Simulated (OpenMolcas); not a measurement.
# Os⁵⁺ among point charges: CASSCF and CASPT2 levels and susceptibility, part 2 of 2

How does a field of 6 point charges split the states of Os⁵⁺, and what χT follows?

OpenMolcas 26.06; ANO-RCC-VTZP, DKH2, active space 3 electrons in 5 orbitals (5d), orbitals: per spin and parity. Surroundings: 6 point charges of -1.5 e arranged as an octahedron (Oh), 2.06 Å from the ion. Earlier steps stand in the parts before.

### 6 CASPT2: IPEA 0.25, imaginary shift 0.1 (closed shells correlated: 5s 5p)

File a.inp:

```
>>> COPY JOB001 $Project.JobIph
&CASPT2
Multistate=10 1 2 3 4 5 6 7 8 9 10
NoMult
Frozen=14 16
IPEA=0.25
Imaginary=0.1
MaxIter=60
WThr=0.0 0.3 0.05
PrWF=0.5
NoMix
>>> COPY JOB002 $Project.JobIph
&CASPT2
Multistate=40 1 2 3 4 5 6 7 8 9 10 11 12 13 14 15 16 17 18 19 20 21 22
23 24 25 26 27 28 29 30 31 32 33 34 35 36 37 38 39 40
NoMult
Frozen=14 16
IPEA=0.25
Imaginary=0.1
MaxIter=60
WThr=0.0 0.3 0.05
PrWF=0.5
NoMix
```

Run with:

```
OMP_NUM_THREADS=1 MOLCAS_MEM=1689 MOLCAS_PROJECT=a pymolcas a.inp > a.log
```

Output:

```text
Orbital specifications:
      -----------------------

      Symmetry species                           1   2
                                                ag  au
      Frozen orbitals                           14  16
      Inactive orbitals                          1   3
      Active orbitals                            5   0
      Secondary orbitals                        31  34
      Deleted orbitals                           0   0
      Number of basis functions                 51  53
Type of calculation                        SS-CASPT2
      Fock operator                              state-specific
      IPEA shift                                 0.25
      Real shift                                 0.00
      Imaginary shift                            0.10
      The input orbitals will be transformed to quasi-canonical
Reference energy:      -17243.8687306557
      E2 (Non-variational):      -0.2423083116
      Shift correction:          -0.0000626574
      E2 (Variational):          -0.2423709690
      Total energy:          -17244.1111016246
      Residual norm:              0.0000004808
      Reference weight:           0.96598
      Contributions to the CASPT2 correlation energy
      Active & Virtual Only:         -0.0136310164
      One Inactive Excited:          -0.1081223311
      Two Inactive Excited:          -0.1205549640
Reference energy:      -17243.8409781984
      E2 (Non-variational):      -0.2425915633
      Shift correction:          -0.0000628651
      E2 (Variational):          -0.2426544284
      Total energy:          -17244.0836326268
      Residual norm:              0.0000004932
      Reference weight:           0.96591
      Contributions to the CASPT2 correlation energy
      Active & Virtual Only:         -0.0137438079
      One Inactive Excited:          -0.1085127810
      Two Inactive Excited:          -0.1203349744
::    CASPT2 Root  1     Total energy: -17244.11110162
::    CASPT2 Root  2     Total energy: -17244.08363263
::    CASPT2 Root  3     Total energy: -17244.08383594
::    CASPT2 Root  4     Total energy: -17244.08382963
::    CASPT2 Root  5     Total energy: -17244.06491663
::    CASPT2 Root  6     Total energy: -17244.06519764
::    CASPT2 Root  7     Total energy: -17244.06509338
::    CASPT2 Root  8     Total energy: -17244.02371929
::    CASPT2 Root  9     Total energy: -17244.02366865
::    CASPT2 Root 10     Total energy: -17244.02375520
Orbital specifications:
      -----------------------

      Symmetry species                           1   2
                                                ag  au
      Frozen orbitals                           14  16
      Inactive orbitals                          1   3
      Active orbitals                            5   0
      Secondary orbitals                        31  34
      Deleted orbitals                           0   0
      Number of basis functions                 51  53
Type of calculation                        SS-CASPT2
      Fock operator                              state-specific
      IPEA shift                                 0.25
      Real shift                                 0.00
      Imaginary shift                            0.10
      The input orbitals will be transformed to quasi-canonical
Reference energy:      -17243.7913843410
      E2 (Non-variational):      -0.2530277459
      Shift correction:          -0.0000884053
      E2 (Variational):          -0.2531161512
      Total energy:          -17244.0445004922
      Residual norm:              0.0000004246
      Reference weight:           0.96230
      Contributions to the CASPT2 correlation energy
      Active & Virtual Only:         -0.0218876629
      One Inactive Excited:          -0.1093294117
      Two Inactive Excited:          -0.1218106713
Reference energy:      -17243.7913843410
      E2 (Non-variational):      -0.2527085127
      Shift correction:          -0.0000882644
      E2 (Variational):          -0.2527967770
      Total energy:          -17244.0441811180
      Residual norm:              0.0000004385
      Reference weight:           0.96241
      Contributions to the CASPT2 correlation energy
      Active & Virtual Only:         -0.0218933089
      One Inactive Excited:          -0.1090054532
      Two Inactive Excited:          -0.1218097506
::    CASPT2 Root  1     Total energy: -17244.04450049
::    CASPT2 Root  2     Total energy: -17244.04418112
::    CASPT2 Root  3     Total energy: -17244.04223272
::    CASPT2 Root  4     Total energy: -17244.04222352
::    CASPT2 Root  5     Total energy: -17244.04220879
::    CASPT2 Root  6     Total energy: -17244.02793373
::    CASPT2 Root  7     Total energy: -17244.02521631
::    CASPT2 Root  8     Total energy: -17244.02538029
::    CASPT2 Root  9     Total energy: -17244.02529667
::    CASPT2 Root 10     Total energy: -17244.01484506
::    CASPT2 Root 11     Total energy: -17244.01456947
::    CASPT2 Root 12     Total energy: -17244.01491143
::    CASPT2 Root 13     Total energy: -17244.01326990
::    CASPT2 Root 14     Total energy: -17244.01375346
::    CASPT2 Root 15     Total energy: -17244.01344760
::    CASPT2 Root 16     Total energy: -17244.00524856
::    CASPT2 Root 17     Total energy: -17244.00512018
::    CASPT2 Root 18     Total energy: -17244.00010073
::    CASPT2 Root 19     Total energy: -17244.00010412
::    CASPT2 Root 20     Total energy: -17244.00014072
::    CASPT2 Root 21     Total energy: -17243.98284712
::    CASPT2 Root 22     Total energy: -17243.98281168
::    CASPT2 Root 23     Total energy: -17243.98291922
::    CASPT2 Root 24     Total energy: -17243.98179237
::    CASPT2 Root 25     Total energy: -17243.98244942
::    CASPT2 Root 26     Total energy: -17243.98292599
::    CASPT2 Root 27     Total energy: -17243.96102419
::    CASPT2 Root 28     Total energy: -17243.96118769
::    CASPT2 Root 29     Total energy: -17243.95773360
::    CASPT2 Root 30     Total energy: -17243.95380327
```

Time for this run: 20 s (1 thread of Intel Xeon 6975P-C (Granite Rapids), shared host).

SS-CASPT2: lowest energy less the reference's lowest, -0.2424 hartree; reference weights 0.957 to 0.966.

Spin-free states, with their symmetry labels:

| state | degeneracy | E (cm-1) | free-ion L (%) |
| --- | --- | --- | --- |
| 4A2 | 1 | 0 | F (100) |
| 4T2 | 3 | 5999 | F (100) |
| 4T1 | 3 | 10103 | F (95) |
| 2E | 2 | 14652 | G (73) |
| 2T1 | 3 | 15117 | G (60) |
| 2A1 | 1 | 18253 | G (100) |
| 2T2 | 3 | 18832 | G (66) |
| 4T1 | 3 | 19179 | P (95) |
| 2T2 | 3 | 21141 | H (68) |
| 2T1 | 3 | 21423 | H (53) |
| 2E | 2 | 23246 | H (52) |
| 2T1 | 3 | 24359 | P (54) |
| 2T1 | 3 | 28146 | H (80) |
| 2T2 | 3 | 28249 | D (65) |
| 2E | 2 | 32920 | D (43) |
| 2A2 | 1 | 33660 | F (100) |
| 2T2 | 3 | 34515 | F (95) |
| 2T1 | 3 | 37058 | F (93) |
| 2E | 2 | 52927 | D (98) |
| 2T2 | 3 | 54805 | D (96) |

With spin-orbit coupling:

| E (cm-1) | Degeneracy | Label | 2S+1 | g |
| --- | --- | --- | --- | --- |
| 0 | 4 | Γ8 | 4 |  |
| 7010 | 4 | Γ8 | 4 |  |
| 8930 | 2 | Γ7 | 4 | 0.43 0.43 0.43 |
| 12230 | 4 | Γ8 | 4 |  |
| 12280 | 2 | Γ6 | 4 | 2.81 2.81 2.81 |
| 14010 | 4 | Γ8 | 2 |  |
| 14150 | 2 | Γ7 | 4 | 2.33 2.33 2.33 |
| 15460 | 4 | Γ8 | 2 |  |
| 17430 | 2 | Γ6 | 4 | 3.86 3.86 3.86 |
| 18340 | 2 | Γ6 | 2 | 1.84 1.84 1.84 |
| 18580 | 4 | Γ8 | 2 |  |
| 23020 | 4 | Γ8 | 4 |  |
| 23570 | 2 | Γ6 | 2 | 1.24 1.24 1.24 |
| 24760 | 4 | Γ8 | 4 |  |
| 25530 | 2 | Γ7 | 2 | 2.49 2.49 2.49 |
| 26200 | 4 | Γ8 | 2 |  |
| 26980 | 2 | Γ6 | 2 | 3.30 3.30 3.30 |
| 27020 | 2 | Γ7 | 4 | 2.55 2.55 2.55 |
| 27410 | 4 | Γ8 | 4 |  |
| 31020 | 2 | Γ6 | 2 | 1.44 1.44 1.44 |
| 31550 | 4 | Γ8 | 2 |  |
| 32080 | 2 | Γ7 | 2 | 3.57 3.57 3.57 |
| 32520 | 4 | Γ8 | 2 |  |
| 33960 | 4 | Γ8 | 2 |  |

Powder χT (cm³ K/mol): 0.11 at 2 K, 0.11 at 5 K, 0.11 at 10 K, 0.11 at 20 K, 0.11 at 50 K, 0.12 at 100 K, 0.12 at 150 K, 0.13 at 200 K, 0.14 at 250 K, 0.14 at 300 K.

### 7 The methods side by side

A. CASSCF
B. SS-CASPT2, IPEA 0.25, imaginary shift 0.1 (closed shells correlated: 5s 5p)

| method | ground state | first state of that spin (cm-1) | first gap with spin-orbit (cm-1) | χT at 300 K |
| --- | --- | --- | --- | --- |
| A | 4A2 | 4T2 6091 | 6955.7 | 0.15 |
| B | 4A2 | 4T2 5999 | 7005.4 | 0.14 |

### 8 What came out

The summary covers parts 1 to 2.

```
                                            quantity                                                                        value
                                              method  SS-CASPT2, IPEA 0.25, imaginary shift 0.1 (closed shells correlated: 5s 5p)
                              spin-free ground state                                              4A2, 1-fold in its orbital part
first state of the same spin within the active space                                                             4T2 at 6000 cm⁻¹
                                        lowest level                                                                    4-fold Γ8
                                          next level                                                                  7005.4 cm⁻¹
                                         χT at 300 K                                                               0.14 cm³ K/mol
                           effective moment at 300 K                                                                      1.06 μB
```

Cost by method:

| method | time of its own steps | time with the reference |
| --- | --- | --- |
| A. CASSCF | 12 s | 12 s |
| B. SS-CASPT2, IPEA 0.25, imaginary shift 0.1, +5s 5p | 20 s | 32 s |

Times are of one thread on a shared host.

The spin-free ground state (4A2) comes to 100 % from free-ion F terms and keeps the highest spin of the shell. χT at 300 K is 0.14, against 1.88 cm³ K/mol for the spin alone, so spin-orbit coupling lowers it. CASPT2 does not keep the components of a term degenerate, and the means are used. The field of point charges can differ much from that of real complexes. This is an electrostatic model: the charges have no orbitals.
